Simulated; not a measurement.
# CdIn: a listed cell, distorted in several ways, part 2 of 2

How do energy, forces, pressure and gap of CdIn change under moves of single atoms, further strains and shifts, other functionals? Each case is one self-consistent run.

DFT PBEsol, scalar-relativistic, plane waves, PAW. The steps go on from the part before.

## 5. A distortion that keeps the symmetry

The change: strain xx, yy, zz, yz, xz, xy = -6.3, -6.3, +2.7, +0.0, +0.0, +0.0 %.

File input.yaml:

```yaml
crystal:
  lattice:
    - [2.9424131627, 0.0, 0.0]
    - [-1.4712065814, 2.5482045474, 0.0]
    - [0.0, 0.0, 5.9279187391]
  atoms:
    - { symbol: Cd, position: [0.0, 0.0, 0.5] }
    - { symbol: In, position: [0.66666667, 0.33333333, 0.0] }
basis:
  ecutwfc: 420
kpoints:
  mp_grid: { grid: [15, 15, 8] }
hamiltonian:
  xc: pbesol
scf:
  occupations: { method: gaussian, width: 0.1 }
output:
  forces: true
  stress: true
  eigenvalues: true
  populations: true
```

What it wrote:

```text
Warning: RAYON_NUM_THREADS=1 ignored (pool sized by the plan → 1); use --threads N
Engine: dft, aarch64-unknown-linux-gnu
Pseudopotentials: kind: paw
Pseudopotential: Cd, paw, valence charge 20, recommended cutoff 420 eV (normal), Cd.paw
Pseudopotential: In, paw, valence charge 13, recommended cutoff 420 eV (normal), In.paw
Functional definition: PBEsol
  exchange = pbesol_x
  correlation = pbesol_c
Crystal: 2 atoms, lattice volume = 44.447 Å³
Basis set: ecut = 420 eV, 859 PW (Γ), exchange–correlation on 40×40×80 points (8 copies of the dense FFT grid, shifted against one another)
Bands: 21, of which v1, the nominal top of the filled ones, is band 17 counted from 1 (16 counted from 0)
Symmetry: 12 space group operations
Space group: P-6m2 (ITA 187), of the structure as read, at distance tolerance 3.5e-5 Å
k-points: 135 of 1800 (time reversal used)
Non-local potential: Cd, projectors of the file, l = 0: 3, l = 1: 2, l = 2: 2, l = 3: 1
Non-local potential: In, projectors of the file, l = 0: 2, l = 1: 2, l = 2: 2, l = 3: 2
PAW form: soft (Blöchl's): semilocal exchange-correlation on the pseudo side does not see the compensation charge
PAW frozen core: Cd, regenerated for the run's functional, and the local potential with it (the file was generated under x = pbe(κ = 0.804, μ = 0.2195149727645171), c = pbe(β = 0.06672455060314922))
PAW frozen core: In, regenerated for the run's functional, and the local potential with it (the file was generated under x = pbe(κ = 0.804, μ = 0.2195149727645171), c = pbe(β = 0.06672455060314922))
PAW one-centre angular grid: Cd, 590 points (default); XC on 64 Gauss nodes
PAW one-centre angular grid: In, 590 points (default); XC on 64 Gauss nodes
Initial density: superposition of atomic densities (neutral atoms: chi_scale 0, normalization atom), corrected by the library's trained network
Initial wavefunctions: pseudopotential atomic-orbital guess
Functional: x = pbesol(κ = 0.804, μ = 0.12345679012345678), c = pbesol(β = 0.046)
SCF iter   1: F=—  HF=-13709.233776 eV  |F-HF|=—  |Δ(HF+E_count)|=         —  Δρ=5.46e-3  dr2=1.86e-2  ethr=1.77e-3  ⟨swp⟩=5.8  Hψ=12005  notcnv=0
preconditioner: auto → Kerker (q_TF=auto, 2.596 Å⁻¹)  [metal: Δε(μ)=0.019 eV  Ē_g=15.370 eV  σ=0.100 eV  W_gap=0.11  n_scr=10 (ndim 8)  ℏωp=27.8 eV  f_vac=0.000  D(μ)=0.80/eV (n_scr^D=2)]
SCF iter   2: F=—  HF=-13709.229883 eV  |F-HF|=—  |Δ(HF+E_count)|=   3.89e-3  Δρ=1.93e-3  dr2=5.18e-3  ethr=5.63e-5  ⟨swp⟩=2.5  Hψ=4941  notcnv=0
SCF iter   3: F=—  HF=-13709.228765 eV  |F-HF|=—  |Δ(HF+E_count)|=   1.12e-3  Δρ=6.99e-4  dr2=1.24e-3  ethr=1.57e-5  ⟨swp⟩=1.1  Hψ=2847  notcnv=0  defer=2
SCF iter   4: F=—  HF=-13709.228484 eV  |F-HF|=—  |Δ(HF+E_count)|=   2.81e-4  Δρ=2.18e-4  dr2=3.16e-5  ethr=3.75e-6  ⟨swp⟩=1.7  Hψ=2916  notcnv=0  defer=2
SCF iter   5: F=—  HF=-13709.228475 eV  |F-HF|=—  |Δ(HF+E_count)|=   9.11e-6  Δρ=6.04e-5  dr2=2.87e-6  ethr=9.58e-8  ⟨swp⟩=2.0  Hψ=3673  notcnv=0  defer=2
SCF iter   6: F=—  HF=-13709.228475 eV  |F-HF|=—  |Δ(HF+E_count)|=   4.71e-7  Δρ=2.17e-5  dr2=1.51e-7  ethr=8.71e-9  ⟨swp⟩=2.1  Hψ=4065  notcnv=0  defer=2
SCF iter   7: F=-13709.228475 eV  HF=-13709.228475 eV  |F-HF|=3.49e-9  |Δ(HF+E_count)|=   1.52e-8  Δρ=3.95e-6  dr2=7.46e-9  ethr=3.03e-10  ⟨swp⟩=5.9  Hψ=10543  notcnv=0
SCF 1 converged in 7 iterations: F = -13709.228475 eV  dr2 = 7.46e-9
SCF converged after 7 iterations
Free energy (F): -13709.228475 eV
Harris-Foulkes:  -13709.228475 eV  (|F-HF|=3.49e-9)
Internal energy: -13709.224326 eV  (E = F + TS)
E sigma→0 (E₀):  -13709.226400 eV
Entropy (-TS):   -0.004149 eV (-2.075 meV/atom)
Fermi energy:    13.326645 eV
--- Per-component energies (eV) ---
  E_band       = -408.004516
  E_kinetic    = 749.208492
  E_local      = -4294.079807  (includes V_loc(G=0)·N_el)
  E_nonlocal   = 402.617793
  E_hartree    = 1947.343174
  E_xc         = -391.170280
  E_vxc        = -323.700544  (∫ρ·V_xc dr)
  E_paw        = -8094.255368  (= ΣΔE_a)
  E_vpaw       = -836.730527  (= ΣTr[D̂ρ^β])
  E_aug_tail   = 0.000038  (compensation charges beyond the density's cutoff)
  E_ewald      = -4029.466229
  E_core_change = 0.577862  (= ΣΔE_core)
  E_smearing   = -0.004149  (= −TS)
  E_closure    = -0.000000  (closes the sum)
  Σ components = -13709.228475   (vs F -13709.228475, Δ=0.00e0)
--- Forces (eV/Å), atoms counted from 1 ---
  atom   1  Cd    -0.00000000     0.00000000     0.00000000
  atom   2  In     0.00000000     0.00000000    -0.00000000
  max |Σ_I F_I| component: 7.40e-17 eV/Å
--- Stress (GPa, compression-positive) ---
        8.241890       0.000000       0.000000
        0.000000       8.241890      -0.000000
        0.000000      -0.000000      -0.334129
  P = ⅓ Tr σ = 5.3832 GPa (53.832 kbar)
--- Band table (eV; the first three rows and the last of 135) ---
  k-point 0: bands = ["-89.6327", "-50.7136", "-50.6803", "-50.6803", "-1.8574", "-1.6366", "-1.6366", "-1.1593", "-1.1593", "3.2262", "3.5273", "4.1276", "4.1276", "4.8164", "4.8164", "8.2745", "9.2612", "20.8069", "25.0109", "26.4302", "26.9510"]
  k-point 1: bands = ["-89.6327", "-50.7136", "-50.6803", "-50.6803", "-1.8569", "-1.6366", "-1.6366", "-1.1592", "-1.1592", "3.2892", "3.5271", "4.1277", "4.1277", "4.8163", "4.8163", "7.5367", "10.1555", "19.9422", "25.9224", "26.4304", "26.9802"]
  k-point 2: bands = ["-89.6327", "-50.7136", "-50.6803", "-50.6803", "-1.8557", "-1.6367", "-1.6367", "-1.1592", "-1.1592", "3.4661", "3.5267", "4.1280", "4.1280", "4.8161", "4.8161", "6.6316", "11.5406", "18.2831", "26.4157", "27.0550", "27.0550"]
  k-point 134: bands = ["-89.6271", "-50.7239", "-50.7239", "-50.7062", "-1.5070", "-1.4965", "-1.4148", "-1.4101", "-1.2383", "4.1930", "4.2027", "4.3092", "4.3277", "4.6432", "12.3644", "12.5577", "13.0272", "14.1382", "14.6752", "14.9919", "20.9096"]
--- Löwdin populations: 2 sites ---
  site symbol       q [e]
     0     Cd     19.1925
     1     In     13.4718
  spilling = 0.010173 (of n_electrons = 33.000000)
```

Run time: 11 s. Hardware: 1 thread of an Arm CPU, shared host; peak memory 0.4 GiB.

Per atom:

| atom | Löwdin electrons |
| --- | --- |
| Cd1 | 19.19 |
| In2 | 13.47 |

The Löwdin counts miss 0.34 of the 33 electrons, which the atomic orbitals do not span, so they are no charges.

## 6. Summary of results

This closing draws on all 2 parts.

| step | case | energy (meV/atom) | pressure (GPa) | largest force (eV/Å) | gap on the mesh (eV) |
| --- | --- | --- | --- | --- | --- |
| 2 | functional and cell changed: LDA | n/a | -6.2 | 0.00 | 0.00 |
| 3 | one atom moved | +0.0 | -1.4 | 0.00 | 0.00 |
| 4 | a distortion that keeps the symmetry | +13.2* | 3.3 | 0.00 | 0.00 |
| 5 | a distortion that keeps the symmetry | +61.9* | 5.4 | 0.00 | 0.00 |

Energies are counted from step 3, with the smearing taken to zero; a star marks another k mesh, which can shift energies by itself, so starred rows don't rank against the others. Other atoms or functionals have another zero of energy (n/a). A gap of 0.00 means none on the mesh at this level.

What this shows: The distorted cells of the listed formula and level show no gap on the mesh.
